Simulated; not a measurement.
# LaRh3C (Pm-3m): relaxation of cell and ions

Wanted for LaRh3C (Pm-3m): a relaxation of cell and ions.

Computed with an electronic-structure code, driven from Python. Level of theory: DFT LDA, plane waves, PAW.

**The experiment to reproduce.**

“Magnetic Behavior in RRhX (R = rare earths; X=B, C) Compounds”, 2009, arxiv:0909.0460 reports, for a powder of LaRh3C: lattice constant a 4.22 Å.

The runs below are set against these values where they give the same quantity.

### 1 Starting point

Symmetry: Pm-3m, No. 221, cubic system. Conventional cell: a = 4.267 Å, b = 4.267 Å, c = 4.267 Å, α = 90.00°, β = 90.00°, γ = 90.00°. Around La (site symmetry m-3m) lie 12 Rh at 3.02 Å. Around Rh (site symmetry 4/mmm) lie 2 C at 2.13 Å. C (site symmetry m-3m) has 6 Rh at 2.13 Å in its first shell of neighbours.

The script holds or builds the structure itself.

### 2 Script

Input file larh3c_vcrelax.py:

```python
import dft as az
from ase import Atoms
from ase.data import atomic_numbers
from ase.io import write
from ase.neighborlist import neighbor_list
import numpy as np
import spglib

MIXING_BETA = 0.5
XC = "LDA"
FILLING = "fermi_dirac"
WIDTH_EV = 0.02

def edges_and_angles(cell):
    cell = np.asarray(cell)
    a, b, c = np.linalg.norm(cell, axis=1)
    cosines = cell[1] @ cell[2] / (b * c), cell[0] @ cell[2] / (a * c), cell[0] @ cell[1] / (a * b)
    return (a, b, c, *np.degrees(np.arccos(cosines)))

vectors = np.array([
    [4.266945, 0.0, 0.0],
    [0.0, 4.266945, 0.0],
    [0.0, 0.0, 4.266945],
])
xtal = (
    az.Lattice.of(vectors)
    .atom("La", (0.5, 0.5, 0.5))
    .atom("Rh", (0.5, 0.0, 0.0))
    .atom("Rh", (0.0, 0.5, 0.0))
    .atom("Rh", (0.0, 0.0, 0.5))
    .atom("C", (0.0, 0.0, 0.0))
)

job = (
    xtal.calculation()
    .accuracy("low")
    .kpoints(6, shift=0.5)
    .mixing("anderson", beta=MIXING_BETA)
    .basis(20 * az.Ha)
    .functional(XC)
    .scf(lower_state_search="off")
    .occupations(FILLING, width=WIDTH_EV)
    .relax(max_steps=60, cell=True, stress_tolerance=0.05)
)
steps = []


def collect(event):
    if event["event"] == "relax_step":
        steps.append(event["data"])


done = job.session().plan().execute(on_event=collect)
rep = done.report
for s in steps:
    flag = "" if s["accepted"] else "  (rejected)"
    print("step %2d  E = %.5f eV  largest force component = %.4f eV/A%s" % (s["step"], s["lagrangian_ev"], s["allowed_force_max_ev_ang"], flag))

first, last = steps[0], steps[-1]
symbols = [site.symbol for site in done.lattice.sites]
print(f"energy gained {first['lagrangian_ev'] - last['lagrangian_ev']:.4f} eV in {len(steps) - 1} steps")
for label, vectors in (("before", first["cell_ang"]), ("after", done.lattice.cell_ang)):
    print(label, "a b c (A) {:.4f} {:.4f} {:.4f}  angles {:.2f} {:.2f} {:.2f}".format(*edges_and_angles(vectors)), f" V = {abs(np.linalg.det(vectors)):.3f} A^3")
print("final stress xx yy zz (GPa, compression positive):", np.round(np.diag(rep["stress_gpa"]), 3) + 0.0)

print("atom   start x y z (A)              end x y z (A)")
for symbol, a, b in zip(symbols, first["positions_ang"], last["positions_ang"]):
    print(f"{symbol:3s}", " ".join(f"{v:8.4f}" for v in a), "  ", " ".join(f"{v:8.4f}" for v in b))

relaxed = Atoms(symbols, positions=[site.position_ang for site in done.lattice.sites], cell=done.lattice.cell_ang, pbc=True)
write("relaxed.extxyz", relaxed, format="extxyz")

fractions = [site.position_frac for site in done.lattice.sites]
numbers = [atomic_numbers[s] for s in symbols]
for tolerance in (1e-3, 1e-2, 1e-1):
    print(f"space group at {tolerance} A:", spglib.get_spacegroup((done.lattice.cell_ang, fractions, numbers), symprec=tolerance))

final = Atoms(symbols, positions=last["positions_ang"], cell=done.lattice.cell_ang, pbc=True)
i, j, d = neighbor_list("ijd", final, 4.5)
print("neighbours within 1.2 times the shortest distance of each atom (A)")
for atom in range(len(final)):
    near = [m for m in np.argsort(d) if i[m] == atom]
    shell = [m for m in near if d[m] < 1.2 * d[near[0]]]
    print(f"{symbols[atom]}{atom} ({len(shell)}):", ", ".join(f"{symbols[j[m]]} {d[m]:.3f}" for m in shell))

for key in ("converged", "n_iterations", "n_electrons", "n_kpoints", "n_pw", "n_symmetry_ops", "free_energy_ev", "fermi_energy_ev"):
    print(f"{key:18s} {rep[key]}")
```

### 3 The calls as engine input

The package turns the script's settings into the engine's input:

```yaml
crystal:
  lattice:
    - [4.266945, 0.0, 0.0]
    - [0.0, 4.266945, 0.0]
    - [0.0, 0.0, 4.266945]
  atoms:
    - { symbol: La, position: [0.5, 0.5, 0.5] }
    - { symbol: Rh, position: [0.5, 0.0, 0.0] }
    - { symbol: Rh, position: [0.0, 0.5, 0.0] }
    - { symbol: Rh, position: [0.0, 0.0, 0.5] }
    - { symbol: C, position: [0.0, 0.0, 0.0] }
accuracy: low
basis:
  ecutwfc: 544.22772491976
kpoints:
  mp_grid:
    grid: [6, 6, 6]
    shift: [0.5, 0.5, 0.5]
hamiltonian:
  xc: lda
scf:
  lower_state_search: "off"
  mixing:
    algorithm: anderson
    beta: 0.5
  occupations:
    method: fermi_dirac
    width: 0.02
relax:
  max_steps: 60
  cell:
    stress_tol: 0.05
```

### 4 The run

The run is started by

```bash
$ python larh3c_vcrelax.py
```

The log of the run:

```text
step  1  E = -25156.78525 eV  largest force component = 0.0000 eV/A
step  2  E = -25156.88570 eV  largest force component = 0.0000 eV/A
step  3  E = -25157.01180 eV  largest force component = 0.0000 eV/A
step  4  E = -25157.01387 eV  largest force component = 0.0000 eV/A
step  5  E = -25157.01389 eV  largest force component = 0.0000 eV/A
step  6  E = -25157.01358 eV  largest force component = 0.0000 eV/A
energy gained 0.2283 eV in 5 steps
before a b c (A) 4.2669 4.2669 4.2669  angles 90.00 90.00 90.00  V = 77.687 A^3
after a b c (A) 4.1679 4.1679 4.1679  angles 90.00 90.00 90.00  V = 72.402 A^3
final stress xx yy zz (GPa, compression positive): [0. 0. 0.]
atom   start x y z (A)              end x y z (A)
La    2.1335   2.1335   2.1335      2.0839   2.0839   2.0839
Rh    2.1335   0.0000   0.0000      2.0839   0.0000   0.0000
Rh    0.0000   2.1335   0.0000      0.0000   2.0839  -0.0000
Rh    0.0000   0.0000   2.1335      0.0000  -0.0000   2.0839
C     0.0000   0.0000   0.0000      0.0000   0.0000  -0.0000
space group at 0.001 A: Pm-3m (221)
space group at 0.01 A: Pm-3m (221)
space group at 0.1 A: Pm-3m (221)
neighbours within 1.2 times the shortest distance of each atom (A)
La0 (12): Rh 2.947, Rh 2.947, Rh 2.947, Rh 2.947, Rh 2.947, Rh 2.947, Rh 2.947, Rh 2.947, Rh 2.947, Rh 2.947, Rh 2.947, Rh 2.947
Rh1 (2): C 2.084, C 2.084
Rh2 (2): C 2.084, C 2.084
Rh3 (2): C 2.084, C 2.084
C4 (6): Rh 2.084, Rh 2.084, Rh 2.084, Rh 2.084, Rh 2.084, Rh 2.084
converged          True
n_iterations       6
n_electrons        66.0
n_kpoints          10
n_pw               2103
n_symmetry_ops     48
free_energy_ev     -25157.013580666833
fermi_energy_ev    19.433076859225462
```

Run time: 19 s. Hardware: 1 thread of Arm Neoverse V1, shared host; peak memory 0.5 GiB.

File relaxed.extxyz afterwards:

```xyz
5
Lattice="4.167893606071094 1.3240768367662249e-34 9.007734844061134e-34 7.74384331805701e-34 4.167893606071094 0.0 3.871921659028505e-34 0.0 4.167893606071093" Properties=species:S:1:pos:R:3 pbc="T T T"
La       2.08394680       2.08394680       2.08394680
Rh       2.08394680       0.00000000       0.00000000
Rh       0.00000000       2.08394680      -0.00000000
Rh       0.00000000      -0.00000000       2.08394680
C        0.00000000       0.00000000      -0.00000000
```

### 5 What the engine kept of the run

From the engine's report, whether the script printed it or not:

```
                                                                  item         value
                                                     SCF cycles in all            37
                                                       k-points solved            10
                                                           plane waves          2103
                                                                 bands            40
                                                     valence electrons            66
                                                      free energy (eV)  -25157.01358
                                                      Fermi level (eV)        19.433
lowest empty less highest filled level on the mesh, by band count (eV)        -0.798
                              pressure (GPa; positive when compressed)          0.00
```

### 6 The relaxation, step by step

Relaxation path:

```csv
step,energy from step 1 (eV/cell),largest force component (eV/Å),pressure (GPa),volume (Å³)
1,0.0000,0.0000,-12.96,77.69
2,-0.1005,0.0000,12.19,68.86
3,-0.2266,0.0000,-1.39,72.87
4,-0.2286,0.0000,-0.12,72.44
5,-0.2286,0.0000,0.00,72.40
6,-0.2283,0.0000,0.00,72.40
```

Step 1 is the start. Step 6 repeats the geometry before it on a plane-wave basis chosen anew for that cell, so its energy need not be comparable with the rows above.

|  | before | after | change |
| --- | --- | --- | --- |
| a (Å) | 4.267 | 4.168 | -2.3 % |
| b (Å) | 4.267 | 4.168 | -2.3 % |
| c (Å) | 4.267 | 4.168 | -2.3 % |
| volume (Å³/atom) | 15.54 | 14.48 | -6.8 % |
| shortest distance (Å) | 2.133 | 2.084 | -2.3 % |
| space group (0.01 Å) | Pm-3m | Pm-3m | same |

Forces and stress were held to the start's 48 operations: a distortion of lower symmetry was not tested.

### 7 Outcome

```
                                         quantity                                                                      value
                                      free energy                                        -25157.0136 eV (-5031.4027 eV/atom)
                          moves of the relaxation                                                                          4
energy gained (ahead of the last change of basis)                                                              45.7 meV/atom
                     last largest force component                                                                0.0000 eV/Å
                        relaxed conventional cell  a = 4.168 Å, b = 4.168 Å, c = 4.168 Å, α = 90.00°, β = 90.00°, γ = 90.00°
                           space group at the end                                                                      Pm-3m
```

In words: Against the measured lattice constant a of LaRh3C, 4.22 Å (powder; “Magnetic Behavior in RRhX (R = rare earths; X=B, C) Compounds”, 2009, arxiv:0909.0460), the calculated 4.168 Å is off by -1.2 %. That is the cell relaxed with LDA, without thermal expansion or zero-point motion. Over 4 moves the cell shrank by 6.8 % in volume, and the space group stayed Pm-3m. No spin polarisation was allowed. Forces vanish by symmetry, so the ions can't move, and the end may be a saddle. The mesh is modest for a metal, so energies can be off by several to tens of meV an atom and pressures by half a GPa or more; differences at equal mesh fare better. An absolute Fermi energy rests on an arbitrary zero of the periodic potential and has no direct meaning. Energies along a relaxation are free energies. Rows at an unchanged volume are solved on a plane-wave basis chosen afresh for that cell, so the energy jumps there and such rows are no steps of the walk. 
